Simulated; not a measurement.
# B9N9 wurtzite hole sphere (B9N9H24): a spread of methods and bases, part 2 of 2

Gaussian basis; the settings change from run to run. Earlier steps stand in the parts before.

**4. r2SCAN0/def2-mTZVP**

This run has atoms shaken by 0.03 Å, density fitting with def2-universal-jkfit.

Input file in.yaml:

```yaml
crystal:
  periodic: [false, false, false]
  atoms:
    - {symbol: B, position_ang: [-0.044751, -2.992116, -0.814888]}
    - {symbol: N, position_ang: [0.026390, -2.929714, 0.759536]}
    - {symbol: N, position_ang: [0.041301, -1.522179, -1.295806]}
    - {symbol: B, position_ang: [-1.273992, -0.670819, -0.852325]}
    - {symbol: B, position_ang: [0.042978, -1.495855, 1.358362]}
    - {symbol: N, position_ang: [-1.285921, -0.750044, 0.778229]}
    - {symbol: N, position_ang: [-1.267756, 0.738993, -1.290384]}
    - {symbol: B, position_ang: [-2.584746, 1.519054, -0.883178]}
    - {symbol: B, position_ang: [-1.333672, 0.824489, 1.400703]}
    - {symbol: N, position_ang: [-2.528488, 1.471255, 0.812448]}
    - {symbol: B, position_ang: [1.292184, -0.753825, -0.809100]}
    - {symbol: N, position_ang: [1.319473, -0.774129, 0.809098]}
    - {symbol: N, position_ang: [1.300630, 0.755233, -1.327554]}
    - {symbol: B, position_ang: [0.034970, 1.507303, -0.877492]}
    - {symbol: B, position_ang: [1.314064, 0.733648, 1.371341]}
    - {symbol: N, position_ang: [0.069504, 1.483030, 0.769267]}
    - {symbol: B, position_ang: [2.612817, 1.483386, -0.866461]}
    - {symbol: N, position_ang: [2.562466, 1.464942, 0.734684]}
    - {symbol: H, position_ang: [-1.040957, -3.549537, -1.180570]}
    - {symbol: H, position_ang: [1.047783, -3.586930, -1.166515]}
    - {symbol: H, position_ang: [-0.883827, -3.475301, 1.187868]}
    - {symbol: H, position_ang: [0.842809, -3.450443, 1.157335]}
    - {symbol: H, position_ang: [0.021075, -1.522363, -2.273280]}
    - {symbol: H, position_ang: [-2.323622, -1.323874, -1.187738]}
    - {symbol: H, position_ang: [-0.010032, -1.502830, 2.554838]}
    - {symbol: H, position_ang: [-2.131458, -1.205223, 1.202942]}
    - {symbol: H, position_ang: [-1.330278, 0.767028, -2.307779]}
    - {symbol: H, position_ang: [-3.646043, 0.947254, -1.192290]}
    - {symbol: H, position_ang: [-2.604632, 2.642376, -1.221751]}
    - {symbol: H, position_ang: [-1.324299, 0.771564, 2.637004]}
    - {symbol: H, position_ang: [-3.462146, 0.963068, 1.153275]}
    - {symbol: H, position_ang: [-2.598582, 2.470438, 1.091851]}
    - {symbol: H, position_ang: [2.322109, -1.345093, -1.253394]}
    - {symbol: H, position_ang: [2.072508, -1.199856, 1.123506]}
    - {symbol: H, position_ang: [1.346642, 0.735610, -2.363918]}
    - {symbol: H, position_ang: [-0.041523, 2.679536, -1.186924]}
    - {symbol: H, position_ang: [1.304557, 0.774420, 2.532927]}
    - {symbol: H, position_ang: [-0.001185, 2.394426, 1.138480]}
    - {symbol: H, position_ang: [3.542318, 0.842732, -1.212753]}
    - {symbol: H, position_ang: [2.598876, 2.744566, -1.222322]}
    - {symbol: H, position_ang: [3.429550, 0.990850, 1.142554]}
    - {symbol: H, position_ang: [2.627489, 2.397426, 1.120240]}
basis:
  gaussian: {orbitals: def2-mTZVP, fitting: {mean_field: def2-universal-jkfit}}
hamiltonian: {xc: {name: r2SCAN0}}
scf: {omitted_lower_state_checks: [starts]}
```

Launch:

```
> dft run in.yaml --threads 2 --pin off --events-out ev --progress --plain --max-ram 32768MiB --backend cuda --devices 0, --max-vram 18GiB
```

Log:

```text
Functional definition: r2SCAN0
  name "r2SCAN0"
  cite "Bursch, Neugebauer, Ehlert & Grimme, J. Chem. Phys. 156, 134105 (2022) doi:10.1063/5.0086040"
  cite "Furness, Kaplan, Ning, Perdew & Sun, J. Phys. Chem. Lett. 11, 8208 (2020) doi:10.1021/acs.jpclett.0c02405"
  cite "Furness, Kaplan, Ning, Perdew & Sun, J. Phys. Chem. Lett. 11, 9248 (2020) doi:10.1021/acs.jpclett.0c03077"
  parent r2scan
  parameter a = 0.25
  parameter k0 = 0.174
  parameter k1 = 0.065
  parameter a1 = 4.9479
  exchange = (1 - a)*r2scan_x(k0 = k0, k1 = k1, a1 = a1) + a*exact_x
  correlation = r2scan_c
these checks for a lower state are left out or cut short: starts
1800 factors; integrals over basis functions are off by at most 4.8e-1 eV
mean field evaluation 1: about -19866.8876 eV, gradient 1.2e2 eV
mean field evaluation 2: about -19831.8794 eV, gradient 1.8e2 eV
mean field evaluation 4: about -19896.3078 eV, gradient 8.2e0 eV
mean field evaluation 8: about -19896.4581 eV, gradient 6.4e-1 eV
mean field evaluation 16: about -19896.4589 eV, gradient 6.5e-5 eV
mean field -19896.45889545 eV, -731.1813781034 hartree, gradient 2.4e-5 eV, S^2 0.000000; 0 other end points of the search recorded, 0 dependent functions left out
reference -19896.45891458 eV, -731.1813788067 hartree; 66, 66 occupied and 348, 348 virtual orbitals, 1800 factors
Total energy: -19896.45891458 eV, -731.1813788067 hartree
Checks for a lower state left out: starts
```

Wall time 13 s (1 × H100 (card shared with other runs) with 2 threads of AMD EPYC 7R13, shared host).

**5. wB97M-V/6-31++G****

This run has density fitting with def2-universal-jkfit, a grid of angular degree 11, the search for lower states set to off.

Input file in.yaml:

```yaml
crystal:
  periodic: [false, false, false]
  atoms:
    - {symbol: B, position_ang: [-0.001142, -3.012540, -0.839921]}
    - {symbol: N, position_ang: [-0.002242, -2.951377, 0.773939]}
    - {symbol: N, position_ang: [-0.000681, -1.493519, -1.292344]}
    - {symbol: B, position_ang: [-1.305893, -0.753874, -0.822643]}
    - {symbol: B, position_ang: [-0.000971, -1.477244, 1.358549]}
    - {symbol: N, position_ang: [-1.254740, -0.722539, 0.789301]}
    - {symbol: N, position_ang: [-1.292139, 0.745538, -1.294456]}
    - {symbol: B, position_ang: [-2.607774, 1.506063, -0.844139]}
    - {symbol: B, position_ang: [-1.279943, 0.741429, 1.356450]}
    - {symbol: N, position_ang: [-2.555451, 1.478840, 0.769815]}
    - {symbol: B, position_ang: [1.305154, -0.755089, -0.822726]}
    - {symbol: N, position_ang: [1.253833, -0.724191, 0.789238]}
    - {symbol: N, position_ang: [1.292733, 0.744422, -1.294512]}
    - {symbol: B, position_ang: [0.000686, 1.506697, -0.824780]}
    - {symbol: B, position_ang: [1.280997, 0.739709, 1.356382]}
    - {symbol: N, position_ang: [0.000962, 1.448976, 0.787165]}
    - {symbol: B, position_ang: [2.608940, 1.503999, -0.844247]}
    - {symbol: N, position_ang: [2.557675, 1.475059, 0.769701]}
    - {symbol: H, position_ang: [-1.027030, -3.577851, -1.215941]}
    - {symbol: H, position_ang: [1.025316, -3.577900, -1.214315]}
    - {symbol: H, position_ang: [-0.814465, -3.459078, 1.147301]}
    - {symbol: H, position_ang: [0.808064, -3.461247, 1.148484]}
    - {symbol: H, position_ang: [-0.000816, -1.537228, -2.319948]}
    - {symbol: H, position_ang: [-2.312144, -1.334851, -1.217922]}
    - {symbol: H, position_ang: [-0.000884, -1.518365, 2.586866]}
    - {symbol: H, position_ang: [-2.088894, -1.203073, 1.147254]}
    - {symbol: H, position_ang: [-1.328921, 0.765971, -2.322128]}
    - {symbol: H, position_ang: [-3.610284, 0.899096, -1.218234]}
    - {symbol: H, position_ang: [-2.584218, 2.676567, -1.221927]}
    - {symbol: H, position_ang: [-1.316372, 0.763675, 2.584716]}
    - {symbol: H, position_ang: [-3.402465, 1.032488, 1.144224]}
    - {symbol: H, position_ang: [-2.589350, 2.436610, 1.141833]}
    - {symbol: H, position_ang: [2.310994, -1.336729, -1.218066]}
    - {symbol: H, position_ang: [2.087308, -1.205938, 1.147143]}
    - {symbol: H, position_ang: [1.329587, 0.764643, -2.322185]}
    - {symbol: H, position_ang: [0.001057, 2.667972, -1.221927]}
    - {symbol: H, position_ang: [1.317449, 0.761986, 2.584646]}
    - {symbol: H, position_ang: [0.001655, 2.412072, 1.143981]}
    - {symbol: H, position_ang: [3.611027, 0.897238, -1.219795]}
    - {symbol: H, position_ang: [2.585398, 2.674964, -1.220629]}
    - {symbol: H, position_ang: [3.403873, 1.026274, 1.143070]}
    - {symbol: H, position_ang: [2.594106, 2.432327, 1.142744]}
basis:
  gaussian: {orbitals: "6-31++G**", fitting: {mean_field: def2-universal-jkfit}, final_grid: {core_spheres: 5, valence_spheres: 4, degree: 11}}
hamiltonian: {xc: {name: wB97M-V}}
scf: {lower_state_search: off}
```

Launched as before.

Log:

```text
Functional definition: wB97M-V
  name "wB97M-V"
  cite "Mardirossian & Head-Gordon, J. Chem. Phys. 144, 214110 (2016) doi:10.1063/1.4952647"
  cite "Becke, J. Chem. Phys. 107, 8554 (1997) doi:10.1063/1.475007"
  cite "Vydrov & Van Voorhis, J. Chem. Phys. 133, 244103 (2010) doi:10.1063/1.3521275"
  # Of w^i u^j: cxij and so on, Table III.
  parameter omega = 0.3/bohr
  parameter cx = 0.15
  parameter cx01 = 1.007
  parameter cx10 = 0.259
  parameter css00 = 0.443
  parameter css04 = -1.437
  parameter css10 = -4.535
  parameter css20 = -3.390
  parameter css43 = 4.278
  parameter cos00 = 1.000
  parameter cos10 = 1.358
  parameter cos20 = 2.924
  parameter cos21 = -8.812
  parameter cos60 = -1.390
  parameter cos61 = 9.142
  parameter b = 6.0
  parameter c = 0.01
  gx(w, u) = 1 - cx + cx01*u + cx10*w
  gss(w, u) = css00 + css04*u^4 + css10*w + css20*w^2 + css43*w^4*u^3
  gos(w, u) = cos00 + cos10*w + (cos20 + cos21*u)*w^2 + (cos60 + cos61*u)*w^6
  exchange = spin_sum(e_x_unif_sr(omega)*gx(b97_w, b97_u_x)) + cx*exact_x_sr(omega) + exact_x_lr(omega)
  correlation = spin_sum(e_c_pw_mod_same_spin*gss(b97_w, b97_u_same))
      + integral(e_c_pw_mod_opposite_spin*gos(b97_w_opposite, b97_u_opposite)) + vv10(b, c)
these checks for a lower state are left out or cut short: stability, starts, cluster_reference, orbital_swaps, neighbouring_geometries, increment
1800 factors; integrals over basis functions are off by at most 2.5e-1 eV
1800 factors; integrals over basis functions are off by at most 3.5e-5 eV
mean field evaluation 1: about -19868.1295 eV, gradient 1.2e2 eV
mean field evaluation 2: about -19864.1684 eV, gradient 1.3e2 eV
mean field evaluation 4: about -19899.6427 eV, gradient 5.8e0 eV
mean field evaluation 8: about -19899.5851 eV, gradient 1.5e-1 eV
mean field evaluation 16: about -19899.5852 eV, gradient 7.5e-5 eV
mean field -19899.58521053 eV, -731.2962680637 hartree, gradient 3.4e-6 eV, S^2 0.000000; 0 other end points of the search recorded, 0 dependent functions left out
reference -19899.58538367 eV, -731.2962744266 hartree; 66, 66 occupied and 420, 420 virtual orbitals, 1800 factors
Total energy: -19899.58538367 eV, -731.2962744266 hartree
Checks for a lower state left out: stability, starts, cluster_reference, orbital_swaps, neighbouring_geometries, increment
```

It took 12 s on 1 × H100 (card shared with other runs) with 2 threads of AMD EPYC 7R13, shared host.

**6. The runs in one table**

```tsv
level	charge	multiplicity	geometry	functions	energy (eV)	time
r2SCANh/def2-SVP	-1	2	relaxed, point charge	372	-19880.887	13 s
wPBEh/def2-TZVP	0	1	shaken	702	-19863.733	15 s
r2SCAN0/def2-mTZVP	0	1	shaken	414	-19896.459	13 s
wB97M-V/6-31++G**	0	1	relaxed	486	-19899.585	12 s
```

**7. What came out**

What follows sums up all 2 parts.

| quantity | value |
| --- | --- |
| runs | 4 |
| quickest | wB97M-V/6-31++G**, 12 s |
| slowest | wPBEh/def2-TZVP, 15 s |

What this shows: The runs differ in state or geometry as well as level, so their energies can't be set against each other. The times lie within a factor of two.
